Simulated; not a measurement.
# YHg: stress in a strained cell

Aim: deform YHg (zz strain of +2 %) and compute stress, forces and field gradients with LAPW, PAW and all-electron datasets made for the crystal.

Program: an electronic-structure code. Level of theory: DFT LDA, scalar-relativistic. These are calculated values, not measurements.

## (1) Starting point

The structure is cubic, space group Pm-3m (No. 221). Conventional cell: a = 3.682 Å, b = 3.682 Å, c = 3.682 Å, α = 90.00°, β = 90.00°, γ = 90.00°. Around Y (site symmetry m-3m) lie 8 Hg at 3.19 Å. Hg (site symmetry m-3m) is surrounded by 8 Y at 3.19 Å.

Coordinates:

```xyz
2
Lattice="3.6820 0.0000 0.0000 0.0000 3.6820 0.0000 0.0000 0.0000 3.6820" Properties=species:S:1:pos:R:3 pbc="T T T"
Y     1.8410    1.8410    1.8410
Hg    0.0000    0.0000    0.0000
```

Atoms are numbered in the order of the input: Y1, Hg2.

## (2) The deformed structure

Space group Pm-3m before, P4/mmm after.

## (3) LAPW, all electrons

input.yaml reads:

```yaml
crystal:
  lattice:
    - [3.682, 0.0, 0.0]
    - [0.0, 3.682, 0.0]
    - [0.0, 0.0, 3.75564]
  atoms:
    - { symbol: "Y", position: [0.5, 0.5, 0.5] }
    - { symbol: Hg, position: [0.0, 0.0, 0.0] }
kpoints:
  mp_grid: { grid: [11, 11, 11] }
  band_path:
    path:
      - [0.0, 0.0, 0.0]
      - [0.0, 0.5, 0.0]
      - [0.5, 0.5, 0.0]
      - [0.0, 0.0, 0.0]
      - [0.0, 0.0, 0.5]
      - [0.0, 0.5, 0.5]
      - [0.5, 0.5, 0.5]
      - [0.0, 0.0, 0.5]
      - [0.0, 0.5, 0.0]
    npoints: 5
scf:
  occupations: { method: fermi_dirac, width: 0.08 }
hamiltonian:
  xc: lda
  pseudopotentials: { kind: all_electron, lapw: { basis_error: 0.00025 } }
output:
  forces: true
  stress: true
  eigenvalues: true
```

Command:

```bash
$ dft run input.yaml --threads 1 --pin off --max-ram 3072MiB --backend cpu --events-out ev --progress --plain --runs-dir out
```

Output (excerpt; [...] marks lines left out):

```text
LAPW: plane waves up to 7.313 Å⁻¹, error target 2.5e-4 eV per atom; small_component_spin mean_spin; Y in spheres of 1.541 Å, 27 of its electrons in bands, Dirac shells []; Hg in spheres of 1.670 Å, 34 of its electrons in bands, Dirac shells []
[...]
Pseudopotentials: kind: all_electron
Pseudopotential: Y, LAPW, valence charge 27, Koelling and Harmon's equation, gaussian nucleus
Pseudopotential: Hg, LAPW, valence charge 34, Koelling and Harmon's equation, gaussian nucleus
Functional definition: SPW92
[...]
Crystal: 2 atoms, lattice volume = 50.916 Å³
Basis set: ecut = 203.7722650052342 eV, 341 PW (Γ), exchange–correlation at level 2
Bands: 37, of which v1, the nominal top of the filled ones, is band 31 counted from 1 (30 counted from 0)
Symmetry: 16 space group operations
Space group: P4/mmm (ITA 123), of the structure as read, at distance tolerance 3.7e-5 Å
k-points: 126 of 1331
[...]
SCF iter   1: F=—  HF=-625556.989176 eV  |F-HF|=—  |Δ(HF+E_count)|=         —  Δρ=1.16e-2  dr2=5.26e-2  ethr=8.59e-5  ⟨swp⟩=3.0  Hψ=29050  notcnv=0
[...]
the basis was enlarged: its passes take 453.8 KiB over the memory plan, 1 of 1 planned eigensolver slots
[...]
SCF iter  10: F=-625556.616669 eV  HF=-625556.616669 eV  |F-HF|=3.80e-8  |Δ(HF+E_count)|=   1.90e-8  Δρ=9.57e-6  dr2=8.06e-8  ethr=5.09e-10  ⟨swp⟩=2.0  Hψ=13971  notcnv=0
[...]
NSCF: frozen V_eff on 41 k-points
SCF converged after 10 iterations
Free energy (F): -625556.616669 eV
[...]
E sigma→0 (E₀):  -625556.594111 eV
Entropy (-TS):   -0.045117 eV (-22.559 meV/atom)
Fermi energy:    15.642290 eV
[...]
--- Forces (eV/Å), atoms counted from 1 ---
  atom   1  Y     -0.00000000     0.00000000     0.00000000
  atom   2  Hg     0.00000000     0.00000000     0.00000000
[...]
--- Stress (GPa, compression-positive) ---
       -4.509356       0.000000       0.000000
        0.000000      -4.509356       0.000000
        0.000000       0.000000      -5.112822
  P = ⅓ Tr σ = -4.7105 GPa (-47.105 kbar)
--- Band table (eV; the first three rows and the last of 126) ---
[...]
```

It took 38 s on 1 thread of Intel Xeon Platinum 8488C (Sapphire Rapids), shared host; peak memory 0.66 GiB.

In short: pressure -4.71 GPa; no gap.

## (4) Frozen-core PAW

input.yaml reads:

```yaml
crystal:
  lattice:
    - [3.682, 0.0, 0.0]
    - [0.0, 3.682, 0.0]
    - [0.0, 0.0, 3.75564]
  atoms:
    - { symbol: "Y", position: [0.5, 0.5, 0.5] }
    - { symbol: Hg, position: [0.0, 0.0, 0.0] }
kpoints:
  mp_grid: { grid: [11, 11, 11] }
scf:
  occupations: { method: fermi_dirac, width: 0.08 }
hamiltonian:
  xc: lda
  pseudopotentials: { kind: paw }
output:
  forces: true
  stress: true
  eigenvalues: true
  efg: { contact_densities: true }
```

Command:

```bash
$ dft run input.yaml --threads 1 --pin off --max-ram 3072MiB --backend cpu --events-out ev --progress --plain --runs-dir out
```

Output (excerpt; [...] marks lines left out):

```text
Y, Hg: output.efg is read without spin–orbit coupling, which moves field gradients at and beside such atoms by some per cent and up to a factor of two; PAW files take it under magnetization.noncollinear and magnetization.spin_orbit
[...]
Pseudopotentials: kind: paw
Pseudopotential: Y, paw, valence charge 11, recommended cutoff 420 eV (normal)
Pseudopotential: Hg, paw, valence charge 20, recommended cutoff 420 eV (normal)
[... 1 set-up line as earlier in the session ...]
[...]
Crystal: 2 atoms, lattice volume = 50.916 Å³
Basis set: ecut = 420 eV, 1005 PW (Γ)
Bands: 20, of which v1, the nominal top of the filled ones, is band 16 counted from 1 (15 counted from 0)
[... 2 set-up lines as earlier in the session ...]
k-points: 126 of 1331
[...]
  atom   2  Hg    -0.00000000    -0.00000000     0.00000000
[...]
--- Stress (GPa, compression-positive) ---
       -4.513045       0.000000       0.000000
        0.000000      -4.513045       0.000000
        0.000000       0.000000      -5.116938
  P = ⅓ Tr σ = -4.7143 GPa (-47.143 kbar)
--- PAW observables at the nuclei: V_zz in 10²¹ V/m², potentials from the cell's mean, atoms counted from 1 ---
  atom   1  Y  V_zz =    -0.080889   η = 0.0000   by run symmetry: allowed
            electrostatic potential = -5719.203213 V   contact ρ = 441932.820034 e/Å³
  atom   2  Hg V_zz =    -1.020043   η = 0.0000   by run symmetry: allowed
            electrostatic potential = -16793.239893 V   contact ρ = 14075666.175836 e/Å³
--- Band table (eV; the first three rows and the last of 126) ---
  k-point 0: bands = ["-102.3195", "-50.5778", "-50.5759", "-50.5759", "-29.8239", "-9.7621", "-9.7403", "-9.7403", "5.3394", "5.5674", "5.5817", "6.1148", "6.1148", "6.1443", "13.4772", "13.5260", "16.9400", "16.9400", "17.0160", "17.3324"]
[...]
```

Run time: 5.5 s. Hardware: 1 thread of Intel Xeon Platinum 8488C (Sapphire Rapids), shared host; peak memory 0.5 GiB.

Result: pressure -4.71 GPa; no gap; Vzz Y1 -0.08 (η = 0.00), Hg2 -1.02 (η = 0.00) (10²¹ V/m²).

## (5) Datasets made for this crystal

Changes to input.yaml since step 4:

```diff
@@ -14,3 +14,3 @@
   xc: lda
-  pseudopotentials: { kind: paw }
+  pseudopotentials: { kind: all_electron, datasets: crystal }
 output:
```

Command:

```bash
$ dft run input.yaml --threads 1 --pin off --max-ram 3072MiB --backend cpu --events-out ev --progress --plain --runs-dir out
```

Output (excerpt; [...] marks lines left out):

```text
[...]
band count auto-derived: 17 (N_el = 23.0; filled up to band 12; 16 by the electrons, moments and atoms)
Y, Hg: output.efg is read without spin–orbit coupling, which moves field gradients at and beside such atoms by some per cent and up to a factor of two; PAW files take it under magnetization.noncollinear and magnetization.spin_orbit
[...]
[... 1 set-up line as earlier in the session ...]
Pseudopotential: Y, paw, valence charge 11, recommended cutoff 260 eV (normal), Koelling and Harmon's equation, gaussian nucleus
Pseudopotential: Hg, paw, valence charge 12, recommended cutoff 260 eV (normal), Koelling and Harmon's equation, gaussian nucleus
[... 1 set-up line as earlier in the session ...]
[...]
Crystal: 2 atoms, lattice volume = 50.916 Å³
Basis set: ecut = 260 eV, 469 PW (Γ)
Bands: 17, of which v1, the nominal top of the filled ones, is band 12 counted from 1 (11 counted from 0)
[...]
--- Forces (eV/Å), atoms counted from 1 ---
  atom   1  Y      0.00000000     0.00000000     0.00000000
  atom   2  Hg     0.00000000     0.00000000     0.00000000
[...]
--- Stress (GPa, compression-positive) ---
       -4.509674       0.000000       0.000000
        0.000000      -4.509674       0.000000
        0.000000       0.000000      -5.112803
  P = ⅓ Tr σ = -4.7107 GPa (-47.107 kbar)
--- PAW observables at the nuclei: V_zz in 10²¹ V/m², potentials from the cell's mean, atoms counted from 1 ---
  atom   1  Y  V_zz =    -0.084772   η = 0.0000   by run symmetry: allowed
            electrostatic potential = -5715.071652 V   contact ρ = 441992.973817 e/Å³
  atom   2  Hg V_zz =    -1.019387   η = 0.0000   by run symmetry: allowed
            electrostatic potential = -16786.523208 V   contact ρ = 14066428.242363 e/Å³
--- Band table (eV; the first three rows and the last of 126) ---
  k-point 0: bands = ["-27.4258", "-7.3618", "-7.3399", "-7.3399", "7.7357", "7.9641", "7.9784", "8.5131", "8.5131", "8.5425", "15.8750", "15.9238", "19.3385", "19.3385", "19.4145"]
[...]
```

Wall time 12 s (1 thread of Intel Xeon Platinum 8488C (Sapphire Rapids), shared host); peak memory 0.59 GiB.

Result: pressure -4.71 GPa; no gap; Vzz Y1 -0.08 (η = 0.00), Hg2 -1.02 (η = 0.00) (10²¹ V/m²).

## (6) Stress and forces compared

Stress (GPa, compression positive):

| method | xx | yy | zz | yz | xz | xy |
| --- | --- | --- | --- | --- | --- | --- |
| LAPW | -4.51 | -4.51 | -5.11 | 0.00 | 0.00 | 0.00 |
| PAW | -4.51 | -4.51 | -5.12 | 0.00 | 0.00 | 0.00 |
| crystal datasets | -4.51 | -4.51 | -5.11 | 0.00 | 0.00 | 0.00 |

```
          method  pressure (GPa)  Vzz Y1 (10²¹ V/m²)  Vzz Hg2 (10²¹ V/m²)  SCF cycles, all passes
            LAPW           -4.71                   –                    –                      10
             PAW           -4.71               -0.08                -1.02                       6
crystal datasets           -4.71               -0.08                -1.02                       8
```

## (7) Summary of results

| quantity | value |
| --- | --- |
| pressure | LAPW -4.71, PAW -4.71, crystal datasets -4.71 GPa |
| largest shear or deviatoric stress (LAPW) | 0.40 GPa |

The largest part of the stress beyond the pressure is 0.40 GPa in size, in the zz component; the atoms are carried along and not relaxed. No run of the undeformed cell stands beside it, so the pressure holds what the given cell had before the change. PAW: stress within 0.01 GPa of LAPW. Crystal datasets: stress within 0.01 GPa of LAPW. Spin-orbit coupling is left out, though the cell holds Hg; in elements this heavy it can shift bands and gaps by tenths of an eV.
